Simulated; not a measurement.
# Zr3SeS2: a closer look at a trial structure

Aim: for this structure of Zr3SeS2, see whether it has a gap, which orbitals make up the states near it and how charge is shared, tighten the relaxation and compute its phonons.

Method: DFT PBE, scalar-relativistic, plane waves, PAW.

1 further run of the same task is left out (it didn't finish). Runs told in other sessions of the task aren't counted.

## (1) Starting point

It takes space group P-6m2 (No. 187, hexagonal). Conventional cell: a = 3.513 Å, b = 3.513 Å, c = 10.459 Å, α = 90.00°, β = 90.00°, γ = 120.00°. Zr (site symmetry 3m) is surrounded by 3 S at 2.65 Å and 3 Se at 2.75 Å. Zr (site symmetry -6m2) is surrounded by 6 S at 2.62 Å. Se (site symmetry -6m2) is surrounded by 6 Zr at 2.75 Å. Around S (site symmetry 3m) lie 6 Zr at 2.62 to 2.65 Å.

As a file:

```cif
data_structure
_symmetry_space_group_name_H-M 'P 1'
_symmetry_Int_Tables_number 1
_cell_length_a 3.5126
_cell_length_b 3.5126
_cell_length_c 10.4595
_cell_angle_alpha 90.000
_cell_angle_beta 90.000
_cell_angle_gamma 120.000
_cell_volume 111.76
loop_
_atom_site_label
_atom_site_type_symbol
_atom_site_fract_x
_atom_site_fract_y
_atom_site_fract_z
_atom_site_occupancy
Zr1 Zr 0.00000 0.00000 0.17777 1
Zr2 Zr 0.00000 0.00000 0.82223 1
Zr3 Zr 0.33333 0.66667 0.50000 1
Se1 Se 0.33333 0.66667 0.00000 1
S1 S 0.66667 0.33333 0.34066 1
S2 S 0.66667 0.33333 0.65934 1
```

The cell was relaxed beforehand at this level, from a database cell with other species swapped in; it needn't be the stable form of this composition. At a tolerance of 0.05 Å it has space group P-6m2 (No. 187); it has 18.63 Å³/atom, an uncorrected energy of -1.37 eV/atom over the elements.

## (2) Electronic structure at the relaxed geometry

Contents of input.yaml:

```yaml
crystal:
  lattice:
    - [3.5125692475, 0.0, 0.0]
    - [-1.7562846237, 3.0419742009, 0.0]
    - [0.0, 0.0, 10.4594746074]
  atoms:
    - { symbol: Zr, position: [0.0, 0.0, 0.1777694365] }
    - { symbol: Zr, position: [0.0, 0.0, 0.8222305635] }
    - { symbol: Zr, position: [0.3333333333, 0.6666666667, 0.5] }
    - { symbol: Se, position: [0.3333333333, 0.6666666667, 0.0] }
    - { symbol: S, position: [0.6666666667, 0.3333333333, 0.340655027] }
    - { symbol: S, position: [0.6666666667, 0.3333333333, 0.659344973] }
basis:
  ecutwfc: 420
kpoints:
  mp_grid: { grid: [12, 12, 4] }
  band_path:
    path:
      - [[0.0, 0.0, 0.0], [0.5, 0.0, 0.0], [0.33333333, 0.33333333, 0.0], [0.0, 0.0, 0.0], [0.0, 0.0, 0.5], [0.5, 0.0, 0.5], [0.33333333, 0.33333333, 0.5], [0.0, 0.0, 0.5]]
      - [[0.5, 0.0, 0.5], [0.5, 0.0, 0.0]]
      - [[0.33333333, 0.33333333, 0.5], [0.33333333, 0.33333333, 0.0]]
    npoints: 14
hamiltonian:
  xc: pbe
scf:
  occupations: { method: gaussian, width: 0.1 }
  n_extra_bands: 15
output:
  forces: true
  stress: true
  eigenvalues: true
  populations: true
  dos: { projected: true, de: 0.02, nscf_kmesh: { grid: [15, 15, 5] } }
  bader: true
  write_density: true
  write_potential: true
  elf: true
  volumetric_format: npy
```

The run is started by

```
$ dft run input.yaml --threads 1 --pin off --max-ram 2560MiB --backend cpu --events-out ev --progress --plain --runs-dir out
```

The program printed:

```text
Warning: RAYON_NUM_THREADS=1 ignored (pool sized by the plan → 1); use --threads N
scf.n_extra_bands = 15 over 32 filled bands (N_el = 64.0): the run solves 47 bands
Engine: dft, x86_64-unknown-linux-gnu
Pseudopotentials: kind: paw
Pseudopotential: Zr, paw, valence charge 12, recommended cutoff 420 eV (normal), Zr.paw
Pseudopotential: Se, paw, valence charge 16, recommended cutoff 420 eV (normal), Se.paw
Pseudopotential: S, paw, valence charge 6, recommended cutoff 420 eV (normal), S.paw
Functional definition: PBE
  parameter kappa = 0.804
  parameter beta = 0.06672455060314922
  exchange = pbe_x(kappa = kappa, mu = beta*pi^2/3)
  correlation = pbe_c(beta = beta)
Crystal: 6 atoms, lattice volume = 111.761 Å³
Basis set: ecut = 420 eV, 2165 PW (Γ), exchange–correlation on 48×48×144 points (8 copies of the dense FFT grid, shifted against one another)
Bands: 47, of which v1, the nominal top of the filled ones, is band 32 counted from 1 (31 counted from 0)
Symmetry: 12 space group operations
Space group: P-6m2 (ITA 187), of the structure as read, at distance tolerance 4.8e-5 Å
k-points: 57 of 576 (time reversal used)
Non-local potential: Zr, projectors of the file, l = 0: 3, l = 1: 2, l = 2: 2, l = 3: 2
Non-local potential: Se, projectors of the file, l = 0: 2, l = 1: 2, l = 2: 3, l = 3: 1
Non-local potential: S, projectors of the file, l = 0: 2, l = 1: 2, l = 2: 2
PAW form: soft (Blöchl's): semilocal exchange-correlation on the pseudo side does not see the compensation charge
PAW one-centre angular grid: Zr, 590 points (default); XC on 64 Gauss nodes
PAW one-centre angular grid: Se, 590 points (default); XC on 64 Gauss nodes
PAW one-centre angular grid: S, 110 points (default); XC on 64 Gauss nodes
Initial density: superposition of atomic densities (neutral atoms: chi_scale 0, normalization atom), corrected by the library's trained network
Initial wavefunctions: pseudopotential atomic-orbital guess
Functional: x = pbe(κ = 0.804, μ = 0.2195149727645171), c = pbe(β = 0.06672455060314922)
SCF iter   1: F=—  HF=-19832.928975 eV  |F-HF|=—  |Δ(HF+E_count)|=         —  Δρ=5.91e-3  dr2=1.42e-1  ethr=1.77e-3  ⟨swp⟩=6.1  Hψ=10984  notcnv=0  defer=7
preconditioner: auto → Kerker (q_TF=auto, 2.486 Å⁻¹)  [metal: Δε(μ)=0.024 eV  Ē_g=9.172 eV  σ=0.100 eV  W_gap=0.13  n_scr=38 (ndim 8)  ℏωp=19.2 eV  f_vac=0.000  D(μ)=2.24/eV (n_scr^D=6)]
SCF iter   2: F=—  HF=-19832.920070 eV  |F-HF|=—  |Δ(HF+E_count)|=   8.91e-3  Δρ=3.59e-3  dr2=6.48e-2  ethr=2.22e-4  ⟨swp⟩=1.0  Hψ=3135  notcnv=0  defer=13
SCF iter   3: F=—  HF=-19832.915451 eV  |F-HF|=—  |Δ(HF+E_count)|=   4.62e-3  Δρ=5.55e-4  dr2=3.37e-4  ethr=1.01e-4  ⟨swp⟩=1.6  Hψ=2342  notcnv=0  defer=13
SCF iter   4: F=—  HF=-19832.915404 eV  |F-HF|=—  |Δ(HF+E_count)|=   4.74e-5  Δρ=1.72e-4  dr2=1.64e-4  ethr=5.26e-7  ⟨swp⟩=2.0  Hψ=3952  notcnv=0  defer=13
SCF iter   5: F=—  HF=-19832.915335 eV  |F-HF|=—  |Δ(HF+E_count)|=   6.86e-5  Δρ=8.79e-5  dr2=3.61e-5  ethr=2.56e-7  ⟨swp⟩=2.0  Hψ=3763  notcnv=0  defer=13
SCF iter   6: F=—  HF=-19832.915214 eV  |F-HF|=—  |Δ(HF+E_count)|=   1.21e-4  Δρ=3.42e-5  dr2=4.80e-6  ethr=5.64e-8  ⟨swp⟩=1.8  Hψ=2593  notcnv=0  defer=14
SCF iter   7: F=—  HF=-19832.915214 eV  |F-HF|=—  |Δ(HF+E_count)|=   4.30e-7  Δρ=1.02e-5  dr2=1.08e-6  ethr=7.50e-9  ⟨swp⟩=2.0  Hψ=2472  notcnv=0  defer=14
SCF iter   8: F=—  HF=-19832.915214 eV  |F-HF|=—  |Δ(HF+E_count)|=   1.32e-7  Δρ=3.52e-6  dr2=1.01e-7  ethr=1.56e-10  ⟨swp⟩=11.4  Hψ=17645  notcnv=0
SCF iter   9: F=-19832.915214 eV  HF=-19832.915214 eV  |F-HF|=1.13e-8  |Δ(HF+E_count)|=   1.18e-8  Δρ=1.26e-6  dr2=1.21e-8  ethr=1.56e-10  ⟨swp⟩=6.9  Hψ=12293  notcnv=0
SCF 1 converged in 9 iterations: F = -19832.915214 eV  dr2 = 1.21e-8
NSCF: frozen V_eff on 129 k-points
NSCF: frozen V_eff on 81 k-points
SCF converged after 9 iterations
Free energy (F): -19832.915214 eV
Harris-Foulkes:  -19832.915214 eV  (|F-HF|=1.13e-8)
Internal energy: -19832.903099 eV  (E = F + TS)
E sigma→0 (E₀):  -19832.909157 eV
Entropy (-TS):   -0.012114 eV (-2.019 meV/atom)
Fermi energy:    14.696638 eV
--- Per-component energies (eV) ---
  E_band       = -537.914258
  E_kinetic    = 1343.224336
  E_local      = -4749.367014  (includes V_loc(G=0)·N_el)
  E_nonlocal   = -300.026752
  E_hartree    = 2027.618563
  E_xc         = -789.570620
  E_vxc        = -854.611554  (∫ρ·V_xc dr)
  E_paw        = -11974.503836  (= ΣΔE_a)
  E_vpaw       = -32.374419  (= ΣTr[D̂ρ^β])
  E_aug_tail   = -0.000530  (compensation charges beyond the density's cutoff)
  E_ewald      = -5390.277245
  E_smearing   = -0.012114  (= −TS)
  E_closure    = 0.000000  (closes the sum)
  Σ components = -19832.915214   (vs F -19832.915214, Δ=0.00e0)
--- Forces (eV/Å), atoms counted from 1 ---
  atom   1  Zr     0.00000000    -0.00000000     0.00040630
  atom   2  Zr     0.00000000    -0.00000000    -0.00040630
  atom   3  Zr     0.00000000    -0.00000000     0.00000000
  atom   4  Se     0.00000000    -0.00000000     0.00000000
  atom   5  S     -0.00000000    -0.00000000    -0.00091524
  atom   6  S      0.00000000    -0.00000000     0.00091524
  max |Σ_I F_I| component: 5.15e-17 eV/Å
--- Stress (GPa, compression-positive) ---
        0.001115      -0.000000       0.000000
       -0.000000       0.001115       0.000000
        0.000000       0.000000       0.002596
  P = ⅓ Tr σ = 0.0016 GPa (0.016 kbar)
--- Band table (eV; the first three rows and the last of 57) ---
  k-point 0: bands = ["-35.1077", "-35.0070", "-35.0022", "-34.2062", "-34.2062", "-34.2057", "-34.1794", "-34.1794", "-13.4251", "-13.2643", "-13.1274", "-12.9595", "-12.9595", "-12.8991", "-12.8991", "-12.8919", "-12.8919", "-0.9904", "-0.1341", "-0.0693", "7.4243", "7.9134", "10.2508", "10.2508", "10.6724", "10.6724", "10.9840", "12.0720", "12.0720", "12.2620", "14.7247", "14.7247", "14.7434", "14.7434", "14.8347", "15.0972", "15.1789", "15.1789", "15.5956", "15.5956", "16.5841", "17.7152", "17.7152", "18.3179", "18.3179", "18.5342", "18.7851"]
  k-point 1: bands = ["-35.1077", "-35.0071", "-35.0021", "-34.2062", "-34.2062", "-34.2057", "-34.1794", "-34.1794", "-13.4327", "-13.2440", "-13.1401", "-12.9595", "-12.9595", "-12.8993", "-12.8993", "-12.8918", "-12.8918", "-0.9256", "-0.4092", "0.1491", "7.0860", "8.5010", "10.2933", "10.2933", "10.3861", "10.5991", "10.5991", "12.1462", "12.1462", "12.7874", "14.2939", "14.3194", "14.3194", "14.9469", "14.9469", "15.2871", "15.2871", "15.4957", "15.8200", "15.8200", "16.7806", "17.3357", "17.3357", "18.3111", "18.4699", "18.4699", "18.5309"]
  k-point 2: bands = ["-35.1077", "-35.0072", "-35.0020", "-34.2062", "-34.2062", "-34.2057", "-34.1794", "-34.1794", "-13.4395", "-13.2180", "-13.1594", "-12.9595", "-12.9595", "-12.8994", "-12.8994", "-12.8917", "-12.8917", "-0.8018", "-0.6215", "0.2457", "6.9066", "9.3727", "9.4707", "10.3695", "10.3695", "10.4945", "10.4945", "12.2222", "12.2222", "13.5395", "13.5963", "14.1423", "14.1423", "14.8327", "14.8327", "15.6998", "15.7459", "15.7459", "15.7948", "15.7948", "17.0460", "17.0460", "17.1329", "17.7920", "18.4608", "18.5066", "18.5066"]
  k-point 56: bands = ["-35.0706", "-34.9711", "-34.9700", "-34.2068", "-34.2051", "-34.2024", "-34.1782", "-34.1771", "-13.2985", "-13.2609", "-13.1994", "-13.1591", "-13.1494", "-13.1479", "-13.1370", "-13.1355", "-13.0624", "0.3435", "0.3786", "0.6859", "7.8601", "7.9847", "8.5931", "8.7480", "8.7513", "8.8407", "9.4490", "9.4768", "9.5138", "14.0606", "14.4649", "14.8989", "15.3800", "16.1885", "16.2639", "16.2995", "16.5522", "16.6820", "16.8751", "17.3260", "17.9717", "18.2816", "18.7286", "18.8326", "19.7988", "21.5938", "21.6827"]
--- Löwdin populations: 6 sites ---
  site symbol       q [e]
     0     Zr     11.7309
     1     Zr     11.7309
     2     Zr     11.6926
     3     Se     16.1037
     4      S      6.1717
     5      S      6.1717
  spilling = 0.006228 (of n_electrons = 64.000000)
--- Bader charges: 6 sites ---
  site symbol  charge [e]  shift [e]
     0     Zr      1.4139     0.0009
     1     Zr      1.4138     0.0009
     2     Zr      1.4260     0.0009
     3     Se     -1.3548     0.0008
     4      S     -1.4494     0.0010
     5      S     -1.4494     0.0010
  estimated error of the sums over rays = 6.0e-4 e
```

It took 2.1 min on 1 thread of Intel Xeon Platinum 8259CL at 2.50GHz (Skylake/Cascade Lake), shared host; peak memory 0.7 GiB.

Per atom:

| atom | Löwdin electrons | Bader charge (e) | Bader volume (Å³) |
| --- | --- | --- | --- |
| Zr1 | 11.73 | +1.41 | 15.4 |
| Zr2 | 11.73 | +1.41 | 15.4 |
| Zr3 | 11.69 | +1.43 | 15.4 |
| Se4 | 16.10 | -1.35 | 23.9 |
| S5 | 6.17 | -1.45 | 20.8 |
| S6 | 6.17 | -1.45 | 20.8 |

The Löwdin counts miss 0.40 of the 64 electrons, which the atomic orbitals do not span, so they are no charges.

bands.tsv at the labelled points (eV, zero at the Fermi level; the bands nearest the Fermi level):

```
point  band 29  band 30  band 31  band 32  band 33  band 34  band 35  band 36
    Γ    -2.62    -2.44     0.03     0.03     0.05     0.05     0.14     0.40
    M    -3.28    -2.75    -1.43    -0.48     0.77     1.78     1.99     2.25
    K    -5.01    -0.50    -0.22     0.00     0.80     1.19     1.50     1.56
    Γ    -2.62    -2.44     0.03     0.03     0.05     0.05     0.14     0.40
    A    -2.47    -1.16    -1.10    -0.55    -0.55     0.14     0.14     1.00
    L    -3.48    -2.47    -1.91    -0.21     1.49     1.59     1.67     1.70
    H    -5.18    -0.64    -0.23     0.20     0.68     1.49     1.57     1.60
    A    -2.47    -1.16    -1.10    -0.55    -0.55     0.14     0.14     1.00
    L    -3.48    -2.47    -1.91    -0.21     1.49     1.59     1.67     1.70
    M    -3.28    -2.75    -1.43    -0.48     0.77     1.78     1.99     2.25
    H    -5.18    -0.64    -0.23     0.20     0.68     1.49     1.57     1.60
    K    -5.01    -0.50    -0.22     0.00     0.80     1.19     1.50     1.56
```

Counts of states by energy window (eV from the Fermi level), total and by projection:

```csv
from,to,total,Zr 4d,Se 4p,S 3p
-7,-6,4.84,0.99,0.67,2.65
-6,-5,5.21,1.32,1.25,2.39
-5,-4,5.22,1.16,1.17,2.74
-4,-3,1.31,0.32,0.82,0.13
-3,-2,0.88,0.59,0.19,0.06
-2,-1,2.34,1.93,0.06,0.16
-1,0,3.07,2.58,0.06,0.18
0,1,4.52,3.80,0.11,0.20
1,2,6.78,5.26,0.19,0.34
2,3,6.46,4.83,0.19,0.45
```

The solved bands begin to run out at 3.8 eV, so nothing above is shown.

Below -7 eV lie 41 or so more states.

Density in a lattice plane of the grid's cell (edges 3.51 and 10.46 Å, at 0.667 of the third edge), which holds Zr and Se.

Values in e/Å³, 12 rows by 6 columns:
```
 0.23  0.54  0.86  0.54  0.23  0.15
 0.28  0.15  0.15  0.15  0.28  0.53
 0.22  0.11  0.08  0.11  0.21  0.32
 0.33  0.14  0.09  0.14  0.33  0.51
 0.23  0.45  1.16  0.45  0.23  0.27
 0.29  3.17  2.89  3.17  0.30  0.15
 0.23  0.45  1.16  0.45  0.23  0.27
 0.33  0.14  0.09  0.14  0.33  0.51
 0.22  0.11  0.08  0.11  0.21  0.32
 0.28  0.15  0.15  0.15  0.28  0.53
 0.23  0.54  0.86  0.54  0.23  0.15
 0.34  3.37 45.26  3.39  0.34  0.13
```
Columns run along the first of these edges and rows up along the second, over one cell in 6 and 12 even steps from the bottom left corner. Atoms in the plane (fractional): Zr at (0.33, 0.50), Se at (0.33, 0.00).

ELF in the same plane.

Values, 12 rows by 6 columns:
```
0.33 0.72 0.73 0.72 0.34 0.11
0.17 0.23 0.35 0.23 0.18 0.36
0.17 0.17 0.17 0.17 0.17 0.18
0.68 0.23 0.10 0.23 0.68 0.79
0.25 0.23 0.70 0.23 0.25 0.56
0.19 0.81 0.03 0.81 0.19 0.28
0.25 0.23 0.70 0.23 0.25 0.56
0.68 0.23 0.10 0.23 0.68 0.79
0.17 0.17 0.17 0.17 0.17 0.18
0.17 0.23 0.35 0.23 0.18 0.36
0.33 0.72 0.73 0.72 0.34 0.11
0.67 0.68 0.09 0.68 0.67 0.15
```
Columns run along the first of these edges and rows up along the second, over one cell in 6 and 12 even steps from the bottom left corner. Atoms in the plane (fractional): Zr at (0.33, 0.50), Se at (0.33, 0.00).

Both are smooth fields of the valence electrons: close to the nuclei they are not physical.

The highest ELF values outside the cores: 0.85 in the shell around S, 0.8 Å from S; 0.80 in the shell around Se, 0.9 Å from Se; 0.67 between the atoms, 2.0 Å from Zr.

(Part 1 of 3 ends here.)
